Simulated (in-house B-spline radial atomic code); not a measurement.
# At²⁰⁺: excited configurations

Wanted: excitation energies of At²⁰⁺ as differences of total energies (ΔSCF).

Method: Dirac-Hartree-Fock, average of configuration, Fermi nucleus, basis-set limit. Code: in-house B-spline radial atomic code version 1.

## Step 1: What is computed

```
element       : astatine (Z = 85)
charge        : +20
electrons     : 65
configuration : [Kr] 4d10 4f14 5s2 5p3
Hamiltonian   : Dirac-Coulomb
nucleus       : Fermi, rms radius 5.539 fm
```

The outer shells:

[Kr] 4d10 4f14 5s2 5p3
```
[Kr] core
4d [↑↓][↑↓][↑↓][↑↓][↑↓]
4f [↑↓][↑↓][↑↓][↑↓][↑↓][↑↓][↑↓]
5s [↑↓]
5p [↑ ][↑ ][↑ ]
```

The boxes draw the filling by Hund's rule, which heavy ions in jj coupling don't follow; these runs average over all states of the configuration.

Input settings:

```ini
Z = 85
electrons = 65.0
configuration = [Kr] 4d10 4f14 5s2 5p3
hamiltonian = dirac
method = hf
spin_polarised = False
nucleus = fermi
rms_radius = 5.539118752509976
mass_number = 210
atomic_mass = 209.987147423
speed_of_light = 137.035999084
```

This reference run was done before. Its total energy is -22762.205771 hartree, and its levels are (the highest eight at most):

| orbital | occupation | energy (eV) | <r> (bohr) |
| --- | --- | --- | --- |
| 4p3/2 | 4 | -1227.43 | 0.3947 |
| 4d3/2 | 4 | -999.23 | 0.3951 |
| 4d5/2 | 6 | -970.47 | 0.4054 |
| 4f5/2 | 6 | -672.77 | 0.4012 |
| 4f7/2 | 8 | -665.89 | 0.4064 |
| 5s1/2 | 2 | -614.21 | 0.7391 |
| 5p1/2 | 1 | -560.31 | 0.7638 |
| 5p3/2 | 2 | -521.31 | 0.8182 |

## Step 2: [Kr] 4d10 4f14 5s2 5p2 9s1

Settings: those of step 1 with these lines changed.

```diff
@@ -2,3 +2,3 @@
 electrons = 65.0
-configuration = [Kr] 4d10 4f14 5s2 5p3
+configuration = [Kr] 4d10 4f14 5s2 5p2 9s1
 hamiltonian = dirac
```

Results of the run (chosen fields of its result record, rounded):

```text
{
  "status": "converged",
  "iterations": 9,
  "energy [hartree]": {"total": -22746.8066171, "kinetic": 26829.3766695, "nuclear": -56683.4062514, "coulomb": 7494.30478048, "exact_exchange": -387.081815673},
  "breit [hartree]": {"gaunt": 31.37903, "retardation": -3.316769, "frequency_dependence": -0.6730579},
  "qed [hartree]": {"self_energy": 24.27703, "uehling": -5.40501, "wichmann_kroll": 0.2609818},
  "recoil [hartree]": 0.03514236,
  "total_with_corrections [hartree]": -22700.2492697,
  "orbitals [hartree, bohr; first row names the columns]": [
    ["name", "occ", "eps", "<r>"],
    ["1s1/2", 2.0, -3560.591, 0.015288],
    ["2s1/2", 2.0, -666.13782, 0.063546],
    ["2p1/2", 2.0, -640.22608, 0.05202],
    ["2p3/2", 4.0, -544.49922, 0.061272],
    ["3s1/2", 2.0, -178.68907, 0.16492],
    ["3p1/2", 2.0, -167.01941, 0.15581],
    ["3p3/2", 4.0, -145.14571, 0.17249],
    ["3d3/2", 4.0, -126.41008, 0.14972],
    ["3d5/2", 6.0, -121.84551, 0.15476],
    ["4s1/2", 2.0, -56.779274, 0.36143],
    ["4p1/2", 2.0, -51.592115, 0.36209],
    ["4p3/2", 4.0, -46.008818, 0.39442],
    ["4d3/2", 4.0, -37.630544, 0.39451],
    ["4d5/2", 6.0, -36.571243, 0.40477],
    ["4f5/2", 6.0, -25.632763, 0.39986],
    ["4f7/2", 8.0, -25.379103, 0.40499],
    ["5s1/2", 2.0, -23.24234, 0.73429],
    ["5p1/2", 0.66667, -21.323098, 0.75814],
    ["5p3/2", 1.3333, -19.866148, 0.81138],
    ["9s1/2", 1.0, -4.2184753, 3.748]
  ],
  "sum_r [bohr^k]": {"-1": 666.9402, "1": 22.8399, "2": 24.5836},
  "energy_minus_base [hartree]": 15.3991535,
  "energy_minus_base_with_corrections [hartree]": 15.3798178
}
```

Run time: 2.4 s. Hardware: 1 thread, shared host.

energy_minus_base is the energy less that of the reference run.

Radial density 4πr²n(r) and radial functions P(r) = rR(r):

| r (bohr) | 4πr²n | 5p3/2 | 9s1/2 |
| --- | --- | --- | --- |
| 0.00191 | 36.02 | 0.0078 | 0.0484 |
| 0.00304 | 61.67 | 0.0180 | 0.0616 |
| 0.00484 | 94.32 | 0.0403 | 0.0719 |
| 0.00770 | 121.4 | 0.0858 | 0.0707 |
| 0.0123 | 124.3 | 0.1699 | 0.0444 |
| 0.0195 | 111.6 | 0.2914 | -0.0160 |
| 0.0311 | 133.3 | 0.3930 | -0.0919 |
| 0.0495 | 160.3 | 0.2934 | -0.0994 |
| 0.0787 | 128.1 | -0.1631 | 0.0406 |
| 0.125 | 151.7 | -0.5535 | 0.1565 |
| 0.200 | 101.3 | 0.0610 | -0.0740 |
| 0.318 | 102.7 | 0.8020 | -0.1739 |
| 0.506 | 55.00 | -0.3353 | 0.2634 |
| 0.805 | 11.76 | -1.3640 | -0.1293 |
| 1.28 | 0.7438 | -0.5176 | -0.0140 |
| 2.04 | 0.001527 | -0.0257 | 0.0149 |
| 3.25 | 0.009923 | -0.0001 | 0.0995 |
| 5.18 | 0.1716 | 0.0000 | 0.4143 |
| 8.24 | 1.237e-05 | 0.0000 | 0.0035 |
| 13.1 | 1.926e-08 | 0.0000 | -0.0001 |

Clear maxima of the radial density (full grid of the record): 0.0097, 0.050, 0.12, 0.32, 2.6, 4.1 bohr.

## Step 3: Run with [Kr] 4d9 4f14 5s2 5p4

Settings: those of step 2 with these lines changed.

```diff
@@ -2,3 +2,3 @@
 electrons = 65.0
-configuration = [Kr] 4d10 4f14 5s2 5p2 9s1
+configuration = [Kr] 4d9 4f14 5s2 5p4
 hamiltonian = dirac
```

Results of the run:

```text
{
  "status": "converged",
  "iterations": 10,
  "energy [hartree]": {"total": -22746.1315826, "kinetic": 26832.2249863, "nuclear": -56703.9400314, "coulomb": 7510.58552367, "exact_exchange": -385.002061148},
  "breit [hartree]": {"gaunt": 31.39339, "retardation": -3.31931, "frequency_dependence": -0.6754204},
  "qed [hartree]": {"self_energy": 24.2825, "uehling": -5.405418, "wichmann_kroll": 0.2610092},
  "recoil [hartree]": 0.03517643,
  "total_with_corrections [hartree]": -22699.5596579,
  "orbitals [hartree, bohr; first row names the columns]": [
    ["name", "occ", "eps", "<r>"],
    ["1s1/2", 2.0, -3560.3966, 0.015288],
    ["2s1/2", 2.0, -666.0283, 0.063545],
    ["2p1/2", 2.0, -640.1134, 0.052018],
    ["2p3/2", 4.0, -544.39082, 0.061269],
    ["3s1/2", 2.0, -178.51498, 0.16489],
    ["3p1/2", 2.0, -166.85765, 0.15576],
    ["3p3/2", 4.0, -144.97295, 0.17242],
    ["3d3/2", 4.0, -126.23523, 0.14983],
    ["3d5/2", 6.0, -121.66781, 0.15488],
    ["4s1/2", 2.0, -56.431462, 0.36066],
    ["4p1/2", 2.0, -51.22558, 0.36115],
    ["4p3/2", 4.0, -45.611558, 0.39338],
    ["4d3/2", 3.6, -37.289948, 0.39305],
    ["4d5/2", 5.4, -36.223445, 0.40313],
    ["4f5/2", 6.0, -25.256975, 0.39733],
    ["4f7/2", 8.0, -24.99979, 0.40232],
    ["5s1/2", 2.0, -22.897456, 0.73425],
    ["5p1/2", 1.3333, -20.823906, 0.75805],
    ["5p3/2", 2.6667, -19.354667, 0.81196]
  ],
  "sum_r [bohr^k]": {"-1": 667.1818, "1": 20.22236, "2": 10.13991},
  "energy_minus_base [hartree]": 16.0741879,
  "energy_minus_base_with_corrections [hartree]": 16.0694296
}
```

It took 1.2 s on 1 thread, shared host.

## Step 4: Run with [Kr] 4d10 4f13 5s2 5p3 6d1

Settings: those of step 3 with these lines changed.

```diff
@@ -2,3 +2,3 @@
 electrons = 65.0
-configuration = [Kr] 4d9 4f14 5s2 5p4
+configuration = [Kr] 4d10 4f13 5s2 5p3 6d1
 hamiltonian = dirac
```

Results of the run:

```text
{
  "status": "converged",
  "iterations": 10,
  "energy [hartree]": {"total": -22747.4943219, "kinetic": 26832.9935524, "nuclear": -56676.0801629, "coulomb": 7480.2364058, "exact_exchange": -384.644117303},
  "breit [hartree]": {"gaunt": 31.4089, "retardation": -3.321967, "frequency_dependence": -0.6744963},
  "qed [hartree]": {"self_energy": 24.28069, "uehling": -5.405166, "wichmann_kroll": 0.2609936},
  "recoil [hartree]": 0.03517038,
  "total_with_corrections [hartree]": -22700.9101995,
  "orbitals [hartree, bohr; first row names the columns]": [
    ["name", "occ", "eps", "<r>"],
    ["1s1/2", 2.0, -3560.702, 0.015288],
    ["2s1/2", 2.0, -666.36208, 0.063551],
    ["2p1/2", 2.0, -640.43004, 0.052024],
    ["2p3/2", 4.0, -544.72285, 0.061278],
    ["3s1/2", 2.0, -179.02683, 0.16492],
    ["3p1/2", 2.0, -167.35296, 0.1558],
    ["3p3/2", 4.0, -145.48164, 0.17247],
    ["3d3/2", 4.0, -126.7272, 0.14971],
    ["3d5/2", 6.0, -122.16579, 0.15474],
    ["4s1/2", 2.0, -56.97567, 0.36053],
    ["4p1/2", 2.0, -51.78428, 0.361],
    ["4p3/2", 4.0, -46.159386, 0.39306],
    ["4d3/2", 4.0, -37.752752, 0.39273],
    ["4d5/2", 6.0, -36.682265, 0.40283],
    ["4f5/2", 5.5714, -25.804253, 0.39606],
    ["4f7/2", 7.4286, -25.546029, 0.40103],
    ["5s1/2", 2.0, -23.190477, 0.73046],
    ["5p1/2", 1.0, -21.183857, 0.75353],
    ["5p3/2", 2.0, -19.697081, 0.80661],
    ["6d3/2", 0.4, -9.742317, 1.5103],
    ["6d5/2", 0.6, -9.6294325, 1.5292]
  ],
  "sum_r [bohr^k]": {"-1": 666.8541, "1": 20.9036, "2": 11.95289},
  "energy_minus_base [hartree]": 14.7114486,
  "energy_minus_base_with_corrections [hartree]": 14.718888
}
```

Run time: 1.5 s. Hardware: 1 thread, shared host.

## Step 5: Run with [Kr] 4d10 4f13 5s2 5p3 7g1

Settings: those of step 4 with these lines changed.

```diff
@@ -2,3 +2,3 @@
 electrons = 65.0
-configuration = [Kr] 4d10 4f13 5s2 5p3 6d1
+configuration = [Kr] 4d10 4f13 5s2 5p3 7g1
 hamiltonian = dirac
```

Results of the run:

```text
{
  "status": "converged",
  "iterations": 10,
  "energy [hartree]": {"total": -22742.5611865, "kinetic": 26828.0179273, "nuclear": -56646.5221737, "coulomb": 7460.49065797, "exact_exchange": -384.547598177},
  "breit [hartree]": {"gaunt": 31.40444, "retardation": -3.321195, "frequency_dependence": -0.6745201},
  "qed [hartree]": {"self_energy": 24.28099, "uehling": -5.405242, "wichmann_kroll": 0.2609972},
  "recoil [hartree]": 0.03516339,
  "total_with_corrections [hartree]": -22695.9805474,
  "orbitals [hartree, bohr; first row names the columns]": [
    ["name", "occ", "eps", "<r>"],
    ["1s1/2", 2.0, -3561.0519, 0.015288],
    ["2s1/2", 2.0, -666.7067, 0.06355],
    ["2p1/2", 2.0, -640.77642, 0.052023],
    ["2p3/2", 4.0, -545.06751, 0.061277],
    ["3s1/2", 2.0, -179.34888, 0.16491],
    ["3p1/2", 2.0, -167.67677, 0.15579],
    ["3p3/2", 4.0, -145.80233, 0.17246],
    ["3d3/2", 4.0, -127.05185, 0.1497],
    ["3d5/2", 6.0, -122.48944, 0.15473],
    ["4s1/2", 2.0, -57.270913, 0.36046],
    ["4p1/2", 2.0, -52.079339, 0.36093],
    ["4p3/2", 4.0, -46.451695, 0.39295],
    ["4d3/2", 4.0, -38.044221, 0.39262],
    ["4d5/2", 6.0, -36.972828, 0.4027],
    ["4f5/2", 5.5714, -26.098277, 0.39578],
    ["4f7/2", 7.4286, -25.839624, 0.40074],
    ["5s1/2", 2.0, -23.452445, 0.72998],
    ["5p1/2", 1.0, -21.443532, 0.75298],
    ["5p3/2", 2.0, -19.95371, 0.80584],
    ["7g7/2", 0.44444, -4.7407605, 2.8128],
    ["7g9/2", 0.55556, -4.7398569, 2.8138]
  ],
  "sum_r [bohr^k]": {"-1": 666.5063, "1": 22.18641, "2": 18.3976},
  "energy_minus_base [hartree]": 19.644584,
  "energy_minus_base_with_corrections [hartree]": 19.6485401
}
```

It took 1.7 s on 1 thread, shared host.

## Step 6: [Kr] 4d9 4f14 5s2 5p3 7g1

Settings: those of step 5 with these lines changed.

```diff
@@ -2,3 +2,3 @@
 electrons = 65.0
-configuration = [Kr] 4d10 4f13 5s2 5p3 7g1
+configuration = [Kr] 4d9 4f14 5s2 5p3 7g1
 hamiltonian = dirac
```

Results of the run:

```text
{
  "status": "converged",
  "iterations": 10,
  "energy [hartree]": {"total": -22731.048395, "kinetic": 26815.4084912, "nuclear": -56620.024986, "coulomb": 7457.17082652, "exact_exchange": -383.602726712},
  "breit [hartree]": {"gaunt": 31.36702, "retardation": -3.315251, "frequency_dependence": -0.6744265},
  "qed [hartree]": {"self_energy": 24.28107, "uehling": -5.405502, "wichmann_kroll": 0.2610096},
  "recoil [hartree]": 0.03516536,
  "total_with_corrections [hartree]": -22684.4993058,
  "orbitals [hartree, bohr; first row names the columns]": [
    ["name", "occ", "eps", "<r>"],
    ["1s1/2", 2.0, -3561.3699, 0.015288],
    ["2s1/2", 2.0, -666.94116, 0.063542],
    ["2p1/2", 2.0, -641.03464, 0.052016],
    ["2p3/2", 4.0, -545.30327, 0.061267],
    ["3s1/2", 2.0, -179.36902, 0.16487],
    ["3p1/2", 2.0, -167.71239, 0.15575],
    ["3p3/2", 4.0, -145.8221, 0.17241],
    ["3d3/2", 4.0, -127.098, 0.14981],
    ["3d5/2", 6.0, -122.52859, 0.15485],
    ["4s1/2", 2.0, -57.222544, 0.3605],
    ["4p1/2", 2.0, -52.012819, 0.36098],
    ["4p3/2", 4.0, -46.390878, 0.39307],
    ["4d3/2", 3.6, -38.078453, 0.39246],
    ["4d5/2", 5.4, -37.009605, 0.40251],
    ["4f5/2", 6.0, -26.046896, 0.39612],
    ["4f7/2", 8.0, -25.788901, 0.40108],
    ["5s1/2", 2.0, -23.453076, 0.72998],
    ["5p1/2", 1.0, -21.444296, 0.75297],
    ["5p3/2", 2.0, -19.953877, 0.8058],
    ["7g7/2", 0.44444, -4.7422591, 2.8118],
    ["7g9/2", 0.55556, -4.7413368, 2.8129]
  ],
  "sum_r [bohr^k]": {"-1": 666.1946, "1": 22.18987, "2": 18.39897},
  "energy_minus_base [hartree]": 31.1573756,
  "energy_minus_base_with_corrections [hartree]": 31.1297817
}
```

Wall time 1.7 s (1 thread, shared host).

## Step 7: The excitation energies

| net move | configuration | energy above the reference (eV) | with Breit, QED, recoil (eV) | largest <r> (bohr) |
| --- | --- | --- | --- | --- |
| 4f → 6d | [Kr] 4d10 4f13 5s2 5p3 6d1 | 400.32 | 400.52 | 1.53 |
| 5p → 9s | [Kr] 4d10 4f14 5s2 5p2 9s1 | 419.03 | 418.51 | 3.75 |
| 4d → 5p | [Kr] 4d9 4f14 5s2 5p4 | 437.40 | 437.27 | 0.812 |
| 4f → 7g | [Kr] 4d10 4f13 5s2 5p3 7g1 | 534.56 | 534.66 | 2.81 |
| 4d → 7g | [Kr] 4d9 4f14 5s2 5p3 7g1 | 847.84 | 847.08 | 2.81 |

Quantum defects of the promoted electron, δ = n − ζ/√(−2ε) with ζ = 21 and ε its orbital energy in hartree:

| promotion | δ |
| --- | --- |
| 4f → 6d | 1.226 |
| 5p → 9s | 1.770 |
| 4f → 7g | 0.180 |
| 4d → 7g | 0.181 |

**Reading.** The lowest of them is 4f → 6d at 400.32 eV and the highest 4d → 7g at 847.84 eV. Koopmans' estimate of the ionisation threshold is 521.31 eV; 2 configurations exceed it by over 2 % and could autoionise. These are averages over configurations, without correlation, not spectroscopic levels.
